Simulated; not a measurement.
**CO on a C(111) slab cut from the P6/mmm phase: a line through an energy map**

One line of a two-coordinate grid on CO on a C(111) slab cut from the P6/mmm phase (20 atoms of substrate and one adsorbate in a 2 × 1 cell): distance C21-O22 is varied, at height of the CO axis above the plane of C17 = 1.44 Å.

Program: an electronic-structure code. Level of theory: DFT PBE, scalar-relativistic, plane waves, PAW. These are calculated values, not measurements.

10 further runs of the same task are left out: 10 set aside as unsound or not needed. Runs told in other sessions of the task aren't counted.

**1. The starting structure**

Symmetry: P1, No. 1, triclinic system. The conventional cell has a = 8.544 Å, b = 8.872 Å, c = 22.779 Å, α = 90.00°, β = 90.00°, γ = 103.93°. C (site symmetry 1) has 2 C at 1.42 Å in its first shell of neighbours. C (site symmetry 1) has 3 C at 1.42 to 1.43 Å in its first shell of neighbours. Only part of the 22 independent sites is listed.

As a file:

```cif
data_structure
_symmetry_space_group_name_H-M 'P 1'
_symmetry_Int_Tables_number 1
_cell_length_a 8.5437
_cell_length_b 8.8720
_cell_length_c 22.7788
_cell_angle_alpha 90.000
_cell_angle_beta 90.000
_cell_angle_gamma 103.931
_cell_volume 1675.84
loop_
_atom_site_label
_atom_site_type_symbol
_atom_site_fract_x
_atom_site_fract_y
_atom_site_fract_z
_atom_site_occupancy
C1 C 0.07821 0.97949 0.17560 1
C2 C 0.57821 0.97949 0.17560 1
C3 C 0.41154 0.97949 0.17560 1
C4 C 0.91154 0.97949 0.17560 1
C5 C 0.32308 0.95898 0.22918 1
C6 C 0.82308 0.95898 0.22918 1
C7 C 0.15641 0.95898 0.22918 1
C8 C 0.65641 0.95898 0.22918 1
C9 C 0.06690 0.93838 0.28268 1
C10 C 0.56690 0.93838 0.28268 1
C11 C 0.40229 0.93838 0.28268 1
C12 C 0.90229 0.93838 0.28268 1
C13 C 0.31111 0.91767 0.33642 1
C14 C 0.81111 0.91767 0.33642 1
C15 C 0.14772 0.91767 0.33642 1
C16 C 0.64772 0.91767 0.33642 1
C17 C 0.04737 0.89880 0.38539 1
C18 C 0.54737 0.89880 0.38539 1
C19 C 0.40203 0.89880 0.38539 1
C20 C 0.90203 0.89880 0.38539 1
C21 C 0.41383 0.89880 0.44861 1
O1 O 0.53556 0.89880 0.44861 1
```

This is the geometry of the first run shown, built on a cell relaxed beforehand with the same method.

**2. Plan of the line**

Atoms count from 1 in the order of the input.

CO lies flat over one site of a rigid substrate while its bond length and height are varied.

First coordinate, distance C21-O22: 8 values from 1.040 to 3.040 Å. Second coordinate, height of the CO axis above the plane of C17: 8 values from 0.80 to 3.60 Å.

Nothing else is relaxed. Points are written as (first, second).

**3. Grid point (1.040 Å, 1.44 Å)**

A dipole layer in the vacuum cancels the field that periodic copies would set up if the slab's two faces differ.

File input.yaml:

```yaml
crystal:
  lattice:
    - [8.543671541, 0.0, 0.0]
    - [-2.1359178852, 8.6110540228, 0.0]
    - [0.0, 0.0, 22.7788021125]
  atoms:
    - { symbol: C, position: [0.0782061927, 0.9794914374, 0.1756018591] }
    - { symbol: C, position: [0.5782061927, 0.9794914374, 0.1756018591] }
    - { symbol: C, position: [0.411539526, 0.9794914374, 0.1756018591] }
    - { symbol: C, position: [0.911539526, 0.9794914374, 0.1756018591] }
    - { symbol: C, position: [0.323079052, 0.9589828748, 0.2291807063] }
    - { symbol: C, position: [0.823079052, 0.9589828748, 0.2291807063] }
    - { symbol: C, position: [0.1564123854, 0.9589828748, 0.2291807063] }
    - { symbol: C, position: [0.6564123854, 0.9589828748, 0.2291807063] }
    - { symbol: C, position: [0.066902148, 0.9383829197, 0.2826780619] }
    - { symbol: C, position: [0.566902148, 0.9383829197, 0.2826780619] }
    - { symbol: C, position: [0.4022889822, 0.9383827205, 0.2826780667] }
    - { symbol: C, position: [0.9022889822, 0.9383827205, 0.2826780667] }
    - { symbol: C, position: [0.3111131012, 0.9176688902, 0.3364248527] }
    - { symbol: C, position: [0.8111131012, 0.9176688902, 0.3364248527] }
    - { symbol: C, position: [0.1477210487, 0.9176689025, 0.3364247701] }
    - { symbol: C, position: [0.6477210487, 0.9176689025, 0.3364247701] }
    - { symbol: C, position: [0.047369728, 0.89879586, 0.3853930037] }
    - { symbol: C, position: [0.547369728, 0.89879586, 0.3853930037] }
    - { symbol: C, position: [0.4020261943, 0.8987951271, 0.385393493] }
    - { symbol: C, position: [0.9020261943, 0.8987951271, 0.385393493] }
    - { symbol: C, position: [0.4138341981, 0.8987954936, 0.448609673] }
    - { symbol: O, position: [0.5355617241, 0.8987954936, 0.448609673] }
basis:
  ecutwfc: 420
kpoints:
  mp_grid: { grid: [4, 3, 1] }
hamiltonian:
  xc: pbe
  pseudopotentials: { kind: paw, paw: { folder: soft_1 } }
scf:
  occupations: { method: gaussian, width: 0.1 }
output:
  forces: true
  eigenvalues: true
efield:
  axis: 3
  dipole_correction: true
  ramp_width: 0.04
```

Started as:

```
$ dft run input.yaml --threads 2 --pin off --max-ram 6144MiB --backend cpu --events-out ev --progress --plain --runs-dir out
```

What it wrote, shortened:

```text
Warning: RAYON_NUM_THREADS=2 ignored (pool sized by the plan → 2); use --threads N
[...]
Pseudopotentials: kind: paw
Pseudopotential: C, paw, valence charge 4, recommended cutoff 420 eV (normal), <dir>
Pseudopotential: O, paw, valence charge 6, recommended cutoff 420 eV (normal), <dir>
Functional definition: PBE
[...]
Crystal: 22 atoms, lattice volume = 1675.837 Å³
Basis set: ecut = 420 eV, 32781 PW (Γ), exchange–correlation on 120×120×320 points (8 copies of the dense FFT grid, shifted against one another)
Bands: 67, of which v1, the nominal top of the filled ones, is band 45 counted from 1 (44 counted from 0)
Symmetry: 1 space group operations
Space group: P1 (ITA 1), of the structure as read, at distance tolerance 1.2e-4 Å
k-points: 7 of 12 (time reversal used)
[...]
SCF iter   1: F=—  HF=-5825.214240 eV  |F-HF|=—  |Δ(HF+E_count)|=         —  Δρ=4.72e-2  dr2=3.50e1  ethr=3.10e-3  p=0.000 e·Å  D=1.14e-8 V/Å  ΔV_dip=-0.00 eV  dr2_dipole=4.10e-2  V_vac-E_F(+/−)=8.27/8.27 eV  ⟨swp⟩=11.4  Hψ=3126  notcnv=0  defer=39
[...]
SCF iter  12: F=-5811.195506 eV  HF=-5811.195505 eV  |F-HF|=1.23e-7  |Δ(HF+E_count)|=   3.21e-7  Δρ=7.91e-7  dr2=1.33e-8  ethr=1.11e-10  p=0.309 e·Å  D=3.34e-2 V/Å  ΔV_dip=-0.76 eV  dr2_dipole=2.84e-10  V_vac-E_F(+/−)=5.23/5.99 eV  ⟨swp⟩=29.7  Hψ=4172  notcnv=0
[...]
SCF converged after 12 iterations
Free energy (F): -5811.195506 eV
[...]
E sigma→0 (E₀):  -5811.183874 eV
Entropy (-TS):   -0.023263 eV (-1.057 meV/atom)
Fermi energy:    -4.051772 eV
Dipole field:    D = 0.033401 V/Å  (p = 0.309337 e·Å, saw-weighted, corrected)
Work function:   Φ+ = 5.2337 eV   Φ− = 5.9946 eV
Levels:          The Fermi level and band energies are counted from a zero that moves with the ramp; work functions are not
[...]
--- Forces (eV/Å), atoms counted from 1 ---
  atom   1  C     -6.56642494    -0.15171838     1.08012430
  atom   2  C     -6.47854078    -0.15452023     1.14940151
  atom   3  C      6.47908237    -0.15190189     1.10718068
  atom   4  C      6.52681764    -0.16880916     1.12662031
  atom   5  C     -0.33998316     0.15539650    -1.18733590
  atom   6  C     -0.36267166     0.17513871    -1.16364598
  atom   7  C      0.39595906     0.15964683    -1.10913573
  atom   8  C      0.39301943     0.13378990    -1.13403805
[...]
--- Band table (eV; the first three rows and the last of 7) ---
[...]
```

Run time: 45 s. Hardware: 2 threads of Arm Neoverse V2, shared host; peak memory 1.8 GiB.

From the log: work function 5.23 eV (top face), 5.99 eV (bottom face); gap on the mesh 0.15 eV, too small against the smearing to count; dipole along +c 0.309 e·Å per cell.

**4. The run at (1.140 Å, 1.44 Å)**

Changes to input.yaml since step 3:

```diff
@@ -26,4 +26,4 @@
     - { symbol: C, position: [0.9020261943, 0.8987951271, 0.385393493] }
-    - { symbol: C, position: [0.4138341981, 0.8987954936, 0.448609673] }
-    - { symbol: O, position: [0.5355617241, 0.8987954936, 0.448609673] }
+    - { symbol: C, position: [0.4079819132, 0.8987954936, 0.448609673] }
+    - { symbol: O, position: [0.5414140091, 0.8987954936, 0.448609673] }
 basis:
```

Started as:

```
$ dft run input.yaml --threads 2 --pin off --max-ram 6144MiB --backend cpu --events-out ev --progress --plain --runs-dir out
```

What it wrote, shortened:

```text
Warning: RAYON_NUM_THREADS=2 ignored (pool sized by the plan → 2); use --threads N
[...]
[... 4 set-up lines as earlier in the session ...]
[...]
Crystal: 22 atoms, lattice volume = 1675.837 Å³
Basis set: ecut = 420 eV, 32781 PW (Γ), exchange–correlation on 120×120×320 points (8 copies of the dense FFT grid, shifted against one another)
Bands: 67, of which v1, the nominal top of the filled ones, is band 45 counted from 1 (44 counted from 0)
[... 2 set-up lines as earlier in the session ...]
k-points: 7 of 12 (time reversal used)
[...]
SCF converged after 12 iterations
Free energy (F): -5813.456521 eV
[...]
E sigma→0 (E₀):  -5813.448702 eV
Entropy (-TS):   -0.015639 eV (-0.711 meV/atom)
Fermi energy:    -4.205941 eV
Dipole field:    D = 0.019189 V/Å  (p = 0.177713 e·Å, saw-weighted, corrected)
Work function:   Φ+ = 5.5714 eV   Φ− = 6.0085 eV
Levels:          The Fermi level and band energies are counted from a zero that moves with the ramp; work functions are not
[...]
--- Forces (eV/Å), atoms counted from 1 ---
  atom   1  C     -6.54549896    -0.15763425     1.09484278
  atom   2  C     -6.52075651    -0.15526878     1.15337141
  atom   3  C      6.53069898    -0.15317644     1.12461070
  atom   4  C      6.50463232    -0.16739449     1.14355566
  atom   5  C     -0.33215635     0.15534927    -1.18223812
  atom   6  C     -0.35119381     0.17567252    -1.17994731
  atom   7  C      0.39108468     0.16399119    -1.12822120
  atom   8  C      0.36750718     0.13538751    -1.13673293
[...]
--- Band table (eV; the first three rows and the last of 7) ---
[...]
```

Wall time 43 s (2 threads of Arm Neoverse V2, shared host); peak memory 1.8 GiB.

Read from this run: work function 5.57 eV (top face), 6.01 eV (bottom face); gap on the mesh 0.20 eV, too small against the smearing to count; dipole along +c 0.178 e·Å per cell.

**5. Point (1.309 Å, 1.44 Å)**

Changes to input.yaml since step 4:

```diff
@@ -26,4 +26,4 @@
     - { symbol: C, position: [0.9020261943, 0.8987951271, 0.385393493] }
-    - { symbol: C, position: [0.4079819132, 0.8987954936, 0.448609673] }
-    - { symbol: O, position: [0.5414140091, 0.8987954936, 0.448609673] }
+    - { symbol: C, position: [0.3980915517, 0.8987954936, 0.448609673] }
+    - { symbol: O, position: [0.5513043705, 0.8987954936, 0.448609673] }
 basis:
```

Started as:

```
$ dft run input.yaml --threads 2 --pin off --max-ram 6144MiB --backend cpu --events-out ev --progress --plain --runs-dir out
```

What it wrote, shortened:

```text
[...]
SCF converged after 13 iterations
Free energy (F): -5814.824770 eV
[...]
E sigma→0 (E₀):  -5814.820324 eV
Entropy (-TS):   -0.008893 eV (-0.404 meV/atom)
Fermi energy:    -4.414757 eV
Dipole field:    D = 0.002114 V/Å  (p = 0.019582 e·Å, saw-weighted, corrected)
Work function:   Φ+ = 5.9911 eV   Φ− = 6.0393 eV
Levels:          The Fermi level and band energies are counted from a zero that moves with the ramp; work functions are not
[...]
--- Forces (eV/Å), atoms counted from 1 ---
  atom   1  C     -6.59936585    -0.16282508     1.11378787
  atom   2  C     -6.66783943    -0.15771035     1.14874348
  atom   3  C      6.68066043    -0.15238493     1.14094671
  atom   4  C      6.55484200    -0.16772005     1.16495376
  atom   5  C     -0.34748623     0.15230955    -1.16246647
  atom   6  C     -0.35253450     0.17604481    -1.19449592
  atom   7  C      0.40373236     0.16608511    -1.13871369
  atom   8  C      0.34110810     0.13945375    -1.12212972
[...]
--- Band table (eV; the first three rows and the last of 7) ---
[...]
```

Run time: 46 s. Hardware: 2 threads of Arm Neoverse V2, shared host; peak memory 1.8 GiB.

Read from this run: work function 5.99 eV (top face), 6.04 eV (bottom face); gap on the mesh 0.25 eV, too small against the smearing to count; dipole along +c 0.020 e·Å per cell.

[end of part 1 of 2]
